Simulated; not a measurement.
# CH6FGeN: single points with varied inputs

Aim: run CH6FGeN under a spread of inputs, and see what each costs and gives.

Program: an electronic-structure code, Gaussian basis. Level of theory: the settings change from run to run. These are calculated values, not measurements.

### Step 1. The relaxed structure

The geometry comes from an earlier relaxation with PBE0-D4 in a triple-zeta def2 set; it is a stationary point, not always the lowest conformer.

10 atoms, charge 0, spin multiplicity 1.

Atoms are counted from 1 here; the program's logs count them from 0.

Bond lengths: C1–Ge2 1.931 Å, C1–H5 1.090 Å, C1–H6 1.091 Å, C1–H7 1.091 Å, Ge2–N3 1.817 Å, Ge2–F4 1.757 Å, Ge2–H8 1.534 Å, N3–H9 1.010 Å, N3–H10 1.010 Å. Angles: Ge2–C1–H5 110.0°, Ge2–C1–H6 109.7°, Ge2–C1–H7 110.3°, H5–C1–H6 108.6°, H5–C1–H7 109.2°, H6–C1–H7 109.0°, C1–Ge2–N3 110.4°, C1–Ge2–F4 105.4°, C1–Ge2–H8 117.1°, N3–Ge2–F4 110.7°, N3–Ge2–H8 108.4°, F4–Ge2–H8 104.6°, Ge2–N3–H9 115.8°, Ge2–N3–H10 115.9°, H9–N3–H10 109.3°.

### Step 2. r2SCAN0/cc-pVTZ-DK

This run has finite nuclei.

in.yaml

```yaml
crystal:
  periodic: [false, false, false]
  atoms:
    - {symbol: C, position_ang: [-0.858050, 1.183454, -0.175356]}
    - {symbol: Ge, position_ang: [0.061948, -0.490192, -0.462797]}
    - {symbol: N, position_ang: [1.406950, -0.687312, 0.742834]}
    - {symbol: F, position_ang: [-1.156737, -1.736815, -0.243512]}
    - {symbol: H, position_ang: [-1.695913, 1.271830, -0.867003]}
    - {symbol: H, position_ang: [-1.243542, 1.220578, 0.844624]}
    - {symbol: H, position_ang: [-0.176585, 2.021076, -0.327890]}
    - {symbol: H, position_ang: [0.628621, -0.744281, -1.865913]}
    - {symbol: H, position_ang: [1.965822, -1.522462, 0.645919]}
    - {symbol: H, position_ang: [1.150783, -0.566976, 1.712195]}
basis:
  gaussian: {orbitals: cc-pVTZ-DK, nuclear_model: gaussian}
hamiltonian: {xc: {name: r2SCAN0}}
```

On the command line:

```bash
$ dft run in.yaml --threads 4 --pin off --events-out ev --progress --plain --max-ram 10444MiB
```

The log of the run:

```text
Functional definition: r2SCAN0
  name "r2SCAN0"
  cite "Bursch, Neugebauer, Ehlert & Grimme, J. Chem. Phys. 156, 134105 (2022) doi:10.1063/5.0086040"
  cite "Furness, Kaplan, Ning, Perdew & Sun, J. Phys. Chem. Lett. 11, 8208 (2020) doi:10.1021/acs.jpclett.0c02405"
  cite "Furness, Kaplan, Ning, Perdew & Sun, J. Phys. Chem. Lett. 11, 9248 (2020) doi:10.1021/acs.jpclett.0c03077"
  parent r2scan
  parameter a = 0.25
  parameter k0 = 0.174
  parameter k1 = 0.065
  parameter a1 = 4.9479
  exchange = (1 - a)*r2scan_x(k0 = k0, k1 = k1, a1 = a1) + a*exact_x
  correlation = r2scan_c
1276 factors; their error is unknown
mean field evaluation 1: about -62445.9035 eV, gradient 7.3e1 eV
mean field evaluation 2: about -62440.1412 eV, gradient 8.9e1 eV
mean field evaluation 4: about -62455.5890 eV, gradient 3.5e0 eV
mean field evaluation 8: about -62455.6187 eV, gradient 6.8e-2 eV
mean field evaluation 16: about -62455.8772 eV, gradient 3.1e-5 eV
mean field -62455.87716090 eV, -2295.2111515489 hartree, gradient 3.1e-5 eV, S^2 0.000000; 0 other end points of the search recorded, 0 dependent functions left out
reference -62455.87717038 eV, -2295.2111518973 hartree; 30, 30 occupied and 187, 187 virtual orbitals, 1276 factors
Total energy: -62455.87717038 eV, -2295.2111518973 hartree
Relativity: scalar
```

It took 4.3 s on 4 threads of Arm Neoverse V1, shared host; peak memory 0.44 GiB.

### Step 3. CAM-B3LYP/cc-pVTZ-DK

This run has unrestricted orbitals, a grid of angular degree 11, a point charge of -1.00 e beside it.

in.yaml: that of step 2 with these lines changed.

```diff
@@ -14,3 +14,5 @@
 basis:
-  gaussian: {orbitals: cc-pVTZ-DK, nuclear_model: gaussian}
-hamiltonian: {xc: {name: r2SCAN0}}
+  gaussian: {orbitals: cc-pVTZ-DK, final_grid: {core_spheres: 5, valence_spheres: 4, degree: 11}, point_charges: [{charge: -1.00, position_ang: [4.595, -0.598, -0.015]}]}
+magnetization: {spin_polarized: true, initial_magnetization: 0}
+hamiltonian: {xc: {name: CAM-B3LYP}}
+output: {forces: true}
```

Same command.

The log of the run, cut to the lines that bear on the results:

```text
Functional definition: CAM-B3LYP
  name "CAM-B3LYP"
  cite "Yanai, Tew & Handy, Chem. Phys. Lett. 393, 51 (2004) doi:10.1016/j.cplett.2004.06.011"
  cite "Iikura, Tsuneda, Yanai & Hirao, J. Chem. Phys. 115, 3540 (2001) doi:10.1063/1.1383587"
  cite "Becke, Phys. Rev. A 38, 3098 (1988) doi:10.1103/PhysRevA.38.3098"
  cite "Lee, Yang & Parr, Phys. Rev. B 37, 785 (1988) doi:10.1103/PhysRevB.37.785"
  cite "Vosko, Wilk & Nusair, Can. J. Phys. 58, 1200 (1980) doi:10.1139/p80-159"
[...]
  # Exact exchange under (alpha + beta erf(omega r))/r, Becke's under what is left of 1/r.
[...]
1260 factors; their error is unknown
310 factors; integrals over basis functions are off by at most 7.4e-6 eV
[...]
mean field -62463.02613765 eV, -2295.4738715988 hartree, gradient 2.5e-5 eV, S^2 0.000000; 0 other end points of the search recorded, 0 dependent functions left out
[...]
Relativity: scalar
Atom 0 at    -0.858050     1.183454    -0.175356 Å, force    -0.200167     0.126518    -0.017708 eV/Å
Atom 1 at     0.061948    -0.490192    -0.462797 Å, force     1.362140     0.145942     0.221325 eV/Å
Atom 2 at     1.406950    -0.687312     0.742834 Å, force    -0.943319    -0.145895    -0.128125 eV/Å
Atom 3 at    -1.156737    -1.736815    -0.243512 Å, force    -0.466877    -0.305517     0.001109 eV/Å
Atom 4 at    -1.695913     1.271830    -0.867003 Å, force     0.036487     0.017120     0.022146 eV/Å
Atom 5 at    -1.243542     1.220578     0.844624 Å, force     0.052316     0.007564    -0.050216 eV/Å
Atom 6 at    -0.176585     2.021076    -0.327890 Å, force    -0.011758    -0.198871    -0.004795 eV/Å
Atom 7 at     0.628621    -0.744281    -1.865913 Å, force    -0.237863     0.093101     0.176326 eV/Å
Atom 8 at     1.965822    -1.522462     0.645919 Å, force     0.453137     0.376031    -0.182503 eV/Å
Atom 9 at     1.150783    -0.566976     1.712195 Å, force     0.042313     0.044733    -0.055674 eV/Å
Dipole moment:     0.560182     0.233674     0.127373 e Å
```

It took 5.5 s on 4 threads of Arm Neoverse V1, shared host; peak memory 0.83 GiB.

Largest force 1.388 eV/Å, dipole 2.98 D, ⟨S²⟩ 0.000.

### Step 4. MP2/x2c-TZVPPall

Set apart from the defaults: unrestricted orbitals.

in.yaml: that of step 3 with these lines changed.

```diff
@@ -14,5 +14,5 @@
 basis:
-  gaussian: {orbitals: cc-pVTZ-DK, final_grid: {core_spheres: 5, valence_spheres: 4, degree: 11}, point_charges: [{charge: -1.00, position_ang: [4.595, -0.598, -0.015]}]}
+  gaussian: {orbitals: x2c-TZVPPall}
 magnetization: {spin_polarized: true, initial_magnetization: 0}
-hamiltonian: {xc: {name: CAM-B3LYP}}
-output: {forces: true}
+hamiltonian: {xc: {name: HF}}
+correlation: {method: mp2}
```

The command is unchanged.

The log of the run:

```text
Functional definition: HF
  name "HF"
  cite "Fock, Z. Phys. 61, 126 (1930) doi:10.1007/BF01340294"
  parent pbe
  exchange = exact_x
  correlation = 0
1356 factors; integrals over basis functions are off by at most 1.1e-3 eV
mean field evaluation 1: about -62381.4633 eV, gradient 3.3e1 eV
mean field evaluation 2: about -62381.4666 eV, gradient 3.3e1 eV
mean field evaluation 4: about -62385.6314 eV, gradient 2.7e0 eV
mean field evaluation 8: about -62385.6744 eV, gradient 3.3e-4 eV
mean field -62385.67436588 eV, -2292.6312464172 hartree, gradient 2.1e-6 eV, S^2 0.000000; 0 other end points of the search recorded, 0 dependent functions left out
12 core orbitals not correlated: weight in the atoms' cores, before any rotation towards them, 1.000 or more for the frozen orbitals, at most 0.000 for the correlated occupied ones
reference -62385.67436588 eV, -2292.6312464172 hartree; 18, 18 occupied and 195, 195 virtual orbitals, 1356 factors
second order -24.78699509 eV of doubles, -0.00000000 eV of singles
Total energy: -62410.46136097 eV, -2293.5421516855 hartree
Relativity: scalar
```

Wall time 4.5 s (4 threads of Arm Neoverse V1, shared host); peak memory 0.63 GiB.

⟨S²⟩ 0.000.

### Step 5. SVWN5/ANO-RCC-VTZP

Options: density fitting with cc-pVTZ-jkfit.

in.yaml: that of step 4 with these lines changed.

```diff
@@ -14,5 +14,3 @@
 basis:
-  gaussian: {orbitals: x2c-TZVPPall}
-magnetization: {spin_polarized: true, initial_magnetization: 0}
-hamiltonian: {xc: {name: HF}}
-correlation: {method: mp2}
+  gaussian: {orbitals: ANO-RCC-VTZP, fitting: {mean_field: cc-pVTZ-jkfit}}
+hamiltonian: {xc: {name: SVWN5}}
```

The command is unchanged.

The log of the run:

```text
Functional definition: SVWN5
  name "SVWN5"
  cite "Dirac, Proc. Camb. Phil. Soc. 26, 376 (1930) doi:10.1017/S0305004100016108"
  cite "Slater, Phys. Rev. 81, 385 (1951) doi:10.1103/PhysRev.81.385"
  cite "Vosko, Wilk & Nusair, Can. J. Phys. 58, 1200 (1980) doi:10.1139/p80-159"
  exchange = slater_x
  correlation = vwn5_c
624 factors; integrals over basis functions are off by at most 5.1e-1 eV
mean field evaluation 1: about -62313.3574 eV, gradient 1.0e2 eV
mean field evaluation 2: about -62259.1756 eV, gradient 1.7e2 eV
mean field evaluation 4: about -62331.3484 eV, gradient 2.0e1 eV
mean field evaluation 8: about -62332.1590 eV, gradient 2.2e-1 eV
mean field evaluation 16: about -62332.1578 eV, gradient 3.9e-5 eV
mean field -62332.15775967 eV, -2290.6645474140 hartree, gradient 3.9e-5 eV, S^2 0.000000; 0 other end points of the search recorded, 0 dependent functions left out
reference -62332.15782730 eV, -2290.6645498992 hartree; 30, 30 occupied and 187, 187 virtual orbitals, 624 factors
Total energy: -62332.15782730 eV, -2290.6645498992 hartree
Relativity: scalar
```

Run time: 2.3 s. Hardware: 4 threads of Arm Neoverse V1, shared host; peak memory 0.31 GiB.

### Step 6. PBE-QIDH/def2-SVPD

Options: atoms shaken by 0.03 Å, a grid of angular degree 47, the search for lower states set to full.

in.yaml

```yaml
crystal:
  periodic: [false, false, false]
  atoms:
    - {symbol: C, position_ang: [-0.899680, 1.168130, -0.218889]}
    - {symbol: Ge, position_ang: [0.062892, -0.489732, -0.457163]}
    - {symbol: N, position_ang: [1.415347, -0.703838, 0.790589]}
    - {symbol: F, position_ang: [-1.116649, -1.706821, -0.261786]}
    - {symbol: H, position_ang: [-1.713569, 1.253927, -0.803037]}
    - {symbol: H, position_ang: [-1.219795, 1.231304, 0.849317]}
    - {symbol: H, position_ang: [-0.158980, 2.033960, -0.397057]}
    - {symbol: H, position_ang: [0.612739, -0.747888, -1.897710]}
    - {symbol: H, position_ang: [1.977780, -1.489837, 0.604569]}
    - {symbol: H, position_ang: [1.130220, -0.538248, 1.731306]}
basis:
  gaussian: {orbitals: def2-SVPD, final_grid: {core_spheres: 20, valence_spheres: 16, degree: 47}}
hamiltonian: {xc: {name: PBE-QIDH}}
scf: {lower_state_search: full}
output: {forces: true}
```

Same command.

The log of the run, cut to the lines that bear on the results:

```text
Functional definition: PBE-QIDH
  name "PBE-QIDH"
  cite "Brémond, Sancho-García, Pérez-Jiménez & Adamo, J. Chem. Phys. 141, 031101 (2014) doi:10.1063/1.4890314"
  cite "Perdew, Burke & Ernzerhof, Phys. Rev. Lett. 77, 3865 (1996) doi:10.1103/PhysRevLett.77.3865"
[...]
1460 factors; integrals over basis functions are off by at most 1.2e-3 eV
[...]
mean field -61819.19164592 eV, -2271.8133904346 hartree, gradient 3.7e-6 eV, S^2 0.000000; 0 other end points of the search recorded, 0 dependent functions left out
12 core orbitals not correlated: weight in the atoms' cores, before any rotation towards them, 1.000 or more for the frozen orbitals, at most 0.000 for the correlated occupied ones
reference -61819.19166055 eV, -2271.8133909721 hartree; 18, 18 occupied and 119, 119 virtual orbitals, 1460 factors
second order -23.59457258 eV of doubles, -0.00000000 eV of singles
[...]
Atom 0 at    -0.899680     1.168130    -0.218889 Å, force     4.429127     0.854992     3.051727 eV/Å
Atom 1 at     0.062892    -0.489732    -0.457163 Å, force     1.588934     1.084020    -0.420025 eV/Å
Atom 2 at     1.415347    -0.703838     0.790589 Å, force    -1.648056     1.434825    -1.682284 eV/Å
Atom 3 at    -1.116649    -1.706821    -0.261786 Å, force    -1.149024    -1.265953     0.258136 eV/Å
Atom 4 at    -1.713569     1.253927    -0.803037 Å, force    -3.093782     0.303732    -2.449801 eV/Å
Atom 5 at    -1.219795     1.231304     0.849317 Å, force     0.191336    -0.004304    -0.644365 eV/Å
Atom 6 at    -0.158980     2.033960    -0.397057 Å, force    -1.235920    -1.202555     0.193305 eV/Å
Atom 7 at     0.612739    -0.747888    -1.897710 Å, force    -0.075517     0.122598     0.650345 eV/Å
Atom 8 at     1.977780    -1.489837     0.604569 Å, force     0.796180    -1.027228     0.372478 eV/Å
Atom 9 at     1.130220    -0.538248     1.731306 Å, force     0.196722    -0.300127     0.670485 eV/Å
Dipole moment:     0.188901     0.287135     0.093419 e Å
```

Run time: 14 s. Hardware: 4 threads of Arm Neoverse V1, shared host; peak memory 0.56 GiB.

Largest force 5.446 eV/Å, dipole 1.71 D.

(Part 1 of 2 ends here.)
